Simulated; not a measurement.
# BH₄InSSi: a spread of methods and bases

Aim: run BH₄InSSi under a spread of inputs, and see what each costs and gives.

Program: an electronic-structure code, Gaussian basis. Level of theory: the settings change from run to run. These are calculated values, not measurements.

## Step 1: The relaxed structure

An earlier PBE0-D4 in a triple-zeta def2 set relaxation fixed the geometry. In takes a core potential in def2 sets; no spin-orbit term is included.

8 atoms, charge 0, spin multiplicity 1.

Atoms are counted from 1 here; the program's logs count them from 0.

Bond lengths: S1–B3 1.976 Å, S1–Si4 2.242 Å, S1–H5 1.359 Å, In2–B3 2.380 Å, B3–Si4 1.934 Å, B3–H6 1.199 Å, Si4–H7 1.488 Å, Si4–H8 1.494 Å. Angles: B3–S1–Si4 54.1°, B3–S1–H5 106.3°, Si4–S1–H5 94.0°, S1–B3–In2 113.9°, S1–B3–Si4 70.0°, S1–B3–H6 114.8°, In2–B3–Si4 115.3°, In2–B3–H6 113.2°, Si4–B3–H6 122.6°, S1–Si4–B3 55.9°, S1–Si4–H7 107.7°, S1–Si4–H8 105.0°, B3–Si4–H7 123.2°, B3–Si4–H8 128.5°, H7–Si4–H8 107.8°.

## Step 2: B97/def2-TZVP

This run has charge +1, multiplicity 2, atoms shaken by 0.08 Å, density fitting with def2-universal-jkfit, high accuracy.

The input, in.yaml:

```yaml
crystal:
  periodic: [false, false, false]
  atoms:
    - {symbol: S, position_ang: [-0.902283, 0.373664, -1.108218]}
    - {symbol: In, position_ang: [2.664685, 1.168568, -0.542120]}
    - {symbol: B, position_ang: [0.447845, 0.840878, 0.219620]}
    - {symbol: Si, position_ang: [0.093496, -1.094283, 0.279476]}
    - {symbol: H, position_ang: [-1.988714, 0.598903, -0.512928]}
    - {symbol: H, position_ang: [0.229747, 1.515272, 1.179640]}
    - {symbol: H, position_ang: [0.599787, -2.131708, -0.569556]}
    - {symbol: H, position_ang: [-1.239429, -1.820119, 0.840685]}
basis:
  gaussian: {orbitals: def2-TZVP, fitting: {mean_field: def2-universal-jkfit}}
total_charge: 1
magnetization: {spin_polarized: true, initial_magnetization: 1}
hamiltonian: {xc: {name: B97}}
accuracy: high
```

Started as:

```sh
> dft run in.yaml --threads 2 --pin off --events-out ev --progress --plain --max-ram 4352MiB
```

Output:

```text
Functional definition: B97
  name "B97"
  cite "Becke, J. Chem. Phys. 107, 8554 (1997) doi:10.1063/1.475007"
  parameter cx = 0.1943
  parameter cx0 = 0.8094
  parameter cx1 = 0.5073
  parameter cx2 = 0.7481
  parameter css0 = 0.1737
  parameter css1 = 2.3487
  parameter css2 = -2.4868
  parameter cos0 = 0.9454
  parameter cos1 = 0.7471
  parameter cos2 = -4.5961
  exchange = spin_sum(e_x_unif_s*poly(b97_u_x, cx0, cx1, cx2)) + cx*exact_x
  correlation = spin_sum(e_c_pw_same_spin*poly(b97_u_same, css0, css1, css2))
      + integral(e_c_pw_opposite_spin*poly(b97_u_opposite, cos0, cos1, cos2))
621 factors; integrals over basis functions are off by at most 7.2e-1 eV
mean field evaluation 1: about -24607.0076 eV, gradient 4.4e1 eV
mean field evaluation 2: about -24510.4028 eV, gradient 1.1e2 eV
mean field evaluation 4: about -24619.3524 eV, gradient 9.7e0 eV
mean field evaluation 8: about -24619.9749 eV, gradient 1.6e-1 eV
mean field evaluation 16: about -24619.9762 eV, gradient 3.3e-4 eV
mean field -24619.97616455 eV, -904.7674360281 hartree, gradient 1.8e-8 eV, S^2 0.755508; 0 other end points of the search recorded, 0 dependent functions left out
reference -24619.97616772 eV, -904.7674361445 hartree; 30, 29 occupied and 149, 150 virtual orbitals, 621 factors
Total energy: -24619.97616772 eV, -904.7674361445 hartree
```

Run time: 59 s. Hardware: 2 threads of Arm Neoverse V1, shared host; peak memory 1.1 GiB.

⟨S²⟩ 0.756.

## Step 3: RPBE/def2-TZVPD

This run has atoms shaken by 0.15 Å, D3(BJ) dispersion, high accuracy.

The input, in.yaml:

```yaml
crystal:
  periodic: [false, false, false]
  atoms:
    - {symbol: S, position_ang: [-0.879037, 0.406101, -0.731064]}
    - {symbol: In, position_ang: [2.818744, 1.105284, -0.477679]}
    - {symbol: B, position_ang: [0.679585, 1.039673, 0.192742]}
    - {symbol: Si, position_ang: [0.178168, -0.973517, 0.099936]}
    - {symbol: H, position_ang: [-1.938084, 0.508055, -0.440717]}
    - {symbol: H, position_ang: [0.209972, 1.597876, 1.025088]}
    - {symbol: H, position_ang: [0.773067, -2.307500, -0.713793]}
    - {symbol: H, position_ang: [-1.125626, -1.607512, 0.847549]}
basis:
  gaussian: {orbitals: def2-TZVPD}
hamiltonian: {xc: {name: RPBE}, dispersion: d3bj}
accuracy: high
output: {forces: true}
```

Launched as before.

Output:

```text
Functional definition: RPBE
  name "RPBE"
  cite "Hammer, Hansen & Nørskov, Phys. Rev. B 59, 7413 (1999) doi:10.1103/PhysRevB.59.7413"
  cite "Perdew, Burke & Ernzerhof, Phys. Rev. Lett. 77, 3865 (1996) doi:10.1103/PhysRevLett.77.3865"
  parameter kappa = 0.804
  parameter beta = 0.06672455060314922
  exchange = rpbe_x(kappa = kappa, mu = beta*pi^2/3)
  correlation = pbe_c(beta = beta)
3730 factors; integrals over basis functions are off by at most 3.7e-9 eV
mean field evaluation 1: about -24616.1592 eV, gradient 5.5e1 eV
mean field evaluation 2: about -24551.1398 eV, gradient 1.3e2 eV
mean field evaluation 4: about -24623.7176 eV, gradient 2.2e1 eV
mean field evaluation 8: about -24625.7198 eV, gradient 7.3e-1 eV
mean field evaluation 16: about -24625.7210 eV, gradient 1.9e-4 eV
mean field -24625.72096411 eV, -904.9785535179 hartree, gradient 5.7e-8 eV, S^2 0.000000; 0 other end points of the search recorded, 0 dependent functions left out
the calculation of the forces begins
reference -24625.72096974 eV, -904.9785537246 hartree; 30, 30 occupied and 188, 188 virtual orbitals, 3730 factors
Total energy: -24627.62051548 eV, -905.0483607433 hartree
Atom 0 at    -0.879037     0.406101    -0.731064 Å, force     9.082294     3.076634    -9.061964 eV/Å
Atom 1 at     2.818744     1.105284    -0.477679 Å, force     0.641972    -0.060082    -0.253255 eV/Å
Atom 2 at     0.679585     1.039673     0.192742 Å, force    -0.358875    -1.888962    -1.394023 eV/Å
Atom 3 at     0.178168    -0.973517     0.099936 Å, force     2.049381    -5.277246     3.500119 eV/Å
Atom 4 at    -1.938084     0.508055    -0.440717 Å, force   -11.885273     0.888086     4.310640 eV/Å
Atom 5 at     0.209972     1.597876     1.025088 Å, force    -0.367121     1.355794     2.652469 eV/Å
Atom 6 at     0.773067    -2.307500    -0.713793 Å, force    -0.524539     1.635251     0.382383 eV/Å
Atom 7 at    -1.125626    -1.607512     0.847549 Å, force     1.362162     0.270525    -0.136368 eV/Å
Dipole moment:    -0.227260     0.173071    -0.121054 e Å
```

It took 28 s on 2 threads of Arm Neoverse V1, shared host; peak memory 1.2 GiB.

Largest force 13.194 eV/Å, dipole 1.49 D.

## Step 4: SVWN5/def2-SVPD

This run has atoms shaken by 0.15 Å.

The input, in.yaml:

```yaml
crystal:
  periodic: [false, false, false]
  atoms:
    - {symbol: S, position_ang: [-0.973050, 0.476199, -1.394709]}
    - {symbol: In, position_ang: [2.760441, 1.216555, -0.369364]}
    - {symbol: B, position_ang: [0.705370, 0.845737, 0.368484]}
    - {symbol: Si, position_ang: [0.017299, -0.986634, 0.316418]}
    - {symbol: H, position_ang: [-2.150034, 0.225622, -0.412628]}
    - {symbol: H, position_ang: [0.305448, 1.912243, 1.073135]}
    - {symbol: H, position_ang: [0.744641, -2.239903, -0.490865]}
    - {symbol: H, position_ang: [-1.053948, -1.408275, 0.923135]}
basis:
  gaussian: {orbitals: def2-SVPD}
hamiltonian: {xc: {name: SVWN5}}
output: {forces: true}
```

The command is unchanged.

Output:

```text
Functional definition: SVWN5
  name "SVWN5"
  cite "Dirac, Proc. Camb. Phil. Soc. 26, 376 (1930) doi:10.1017/S0305004100016108"
  cite "Slater, Phys. Rev. 81, 385 (1951) doi:10.1103/PhysRev.81.385"
  cite "Vosko, Wilk & Nusair, Can. J. Phys. 58, 1200 (1980) doi:10.1139/p80-159"
  exchange = slater_x
  correlation = vwn5_c
1266 factors; their error is unknown
mean field evaluation 1: about -24528.5651 eV, gradient 4.1e1 eV
mean field evaluation 2: about -24504.1311 eV, gradient 7.4e1 eV
mean field evaluation 4: about -24533.4156 eV, gradient 1.6e1 eV
mean field evaluation 8: about -24534.4006 eV, gradient 1.4e-1 eV
mean field evaluation 16: about -24534.3824 eV, gradient 8.1e-4 eV
mean field -24534.38241210 eV, -901.6219236428 hartree, gradient 5.6e-5 eV, S^2 0.000000; 1 other end points of the search recorded, 0 dependent functions left out
the calculation of the forces begins
reference -24534.38246718 eV, -901.6219256670 hartree; 30, 30 occupied and 105, 105 virtual orbitals, 1266 factors
Total energy: -24534.38246718 eV, -901.6219256670 hartree
Atom 0 at    -0.973050     0.476199    -1.394709 Å, force    -0.669937    -1.220392     3.639650 eV/Å
Atom 1 at     2.760441     1.216555    -0.369364 Å, force     1.124606     0.223393    -0.437215 eV/Å
Atom 2 at     0.705370     0.845737     0.368484 Å, force    -2.041899     0.968984     0.150376 eV/Å
Atom 3 at     0.017299    -0.986634     0.316418 Å, force     4.667504     1.735044    -4.173088 eV/Å
Atom 4 at    -2.150034     0.225622    -0.412628 Å, force     1.745064     0.647469    -1.852857 eV/Å
Atom 5 at     0.305448     1.912243     1.073135 Å, force     0.377186    -1.781424    -0.797059 eV/Å
Atom 6 at     0.744641    -2.239903    -0.490865 Å, force    -0.700782     1.421122     0.971974 eV/Å
Atom 7 at    -1.053948    -1.408275     0.923135 Å, force    -4.501742    -1.994196     2.498220 eV/Å
Dipole moment:    -0.264433    -0.244366     0.167864 e Å
```

It took 2.2 s on 2 threads of Arm Neoverse V1, shared host.

Largest force 6.497 eV/Å, dipole 1.91 D.

## Step 5: HSE06/def2-TZVPP

Options: D3(BJ) dispersion.

The input, in.yaml:

```yaml
crystal:
  periodic: [false, false, false]
  atoms:
    - {symbol: S, position_ang: [-0.809718, 0.510070, -1.119972]}
    - {symbol: In, position_ang: [2.715323, 1.277336, -0.511981]}
    - {symbol: B, position_ang: [0.525733, 0.821297, 0.302829]}
    - {symbol: Si, position_ang: [0.006489, -1.041766, 0.277234]}
    - {symbol: H, position_ang: [-2.026090, 0.550552, -0.516189]}
    - {symbol: H, position_ang: [0.175053, 1.577720, 1.164322]}
    - {symbol: H, position_ang: [0.700870, -2.070836, -0.543436]}
    - {symbol: H, position_ang: [-1.195560, -1.681374, 0.891393]}
basis:
  gaussian: {orbitals: def2-TZVPP}
hamiltonian: {xc: {name: HSE06}, dispersion: d3bj}
output: {forces: true}
```

Launched as before.

Output:

```text
Functional definition: HSE06
  name "HSE06"
  cite "Heyd, Scuseria & Ernzerhof, J. Chem. Phys. 118, 8207 (2003) doi:10.1063/1.1564060"
  cite "Krukau, Vydrov, Izmaylov & Scuseria, J. Chem. Phys. 125, 224106 (2006) doi:10.1063/1.2404663"
  cite "Heyd & Scuseria, J. Chem. Phys. 120, 7274 (2004) doi:10.1063/1.1668634"
  cite "Ernzerhof & Perdew, J. Chem. Phys. 109, 3313 (1998) doi:10.1063/1.476928"
  cite "Perdew, Burke & Ernzerhof, Phys. Rev. Lett. 77, 3865 (1996) doi:10.1103/PhysRevLett.77.3865"
  parent pbe
  parameter a = 0.25
  parameter omega = 0.11/bohr
  # The whole range is PBE's own exchange, as in plane waves. The composition of these papers is wPBEh.
  exchange = pbe_x - a*pbe_x_sr(omega) + a*exact_x_sr(omega)
  correlation = pbe_c
1492 factors; their error is unknown
109 factors; integrals over basis functions are off by at most 7.3e-7 eV
mean field evaluation 1: about -24613.5232 eV, gradient 4.6e1 eV
mean field evaluation 2: about -24594.3018 eV, gradient 8.2e1 eV
mean field evaluation 4: about -24620.1433 eV, gradient 4.1e0 eV
mean field evaluation 8: about -24620.2665 eV, gradient 2.8e-1 eV
mean field evaluation 16: about -24620.2666 eV, gradient 4.5e-5 eV
mean field -24620.26661242 eV, -904.7781097905 hartree, gradient 4.6e-5 eV, S^2 0.000000; 0 other end points of the search recorded, 0 dependent functions left out
the calculation of the forces begins
reference -24620.26665914 eV, -904.7781115074 hartree; 30, 30 occupied and 191, 191 virtual orbitals, 1492 factors
Total energy: -24620.48859129 eV, -904.7862673633 hartree
Atom 0 at    -0.809718     0.510070    -1.119972 Å, force    -0.016370     0.007903     0.006545 eV/Å
Atom 1 at     2.715323     1.277336    -0.511981 Å, force     0.018597     0.006492    -0.002123 eV/Å
Atom 2 at     0.525733     0.821297     0.302829 Å, force    -0.012162     0.017028     0.014737 eV/Å
Atom 3 at     0.006489    -1.041766     0.277234 Å, force     0.002977    -0.012697     0.004445 eV/Å
Atom 4 at    -2.026090     0.550552    -0.516189 Å, force     0.001992    -0.002161    -0.009127 eV/Å
Atom 5 at     0.175053     1.577720     1.164322 Å, force     0.008495    -0.014007    -0.016365 eV/Å
Atom 6 at     0.700870    -2.070836    -0.543436 Å, force    -0.000574    -0.001113     0.001273 eV/Å
Atom 7 at    -1.195560    -1.681374     0.891393 Å, force    -0.002955    -0.001446     0.000615 eV/Å
Dipole moment:    -0.187204    -0.081851     0.009062 e Å
```

Run time: 8.5 s. Hardware: 2 threads of Arm Neoverse V1, shared host; peak memory 0.69 GiB.

Largest force 0.026 eV/Å, dipole 0.98 D.

(Continued in part 2 of 2.)
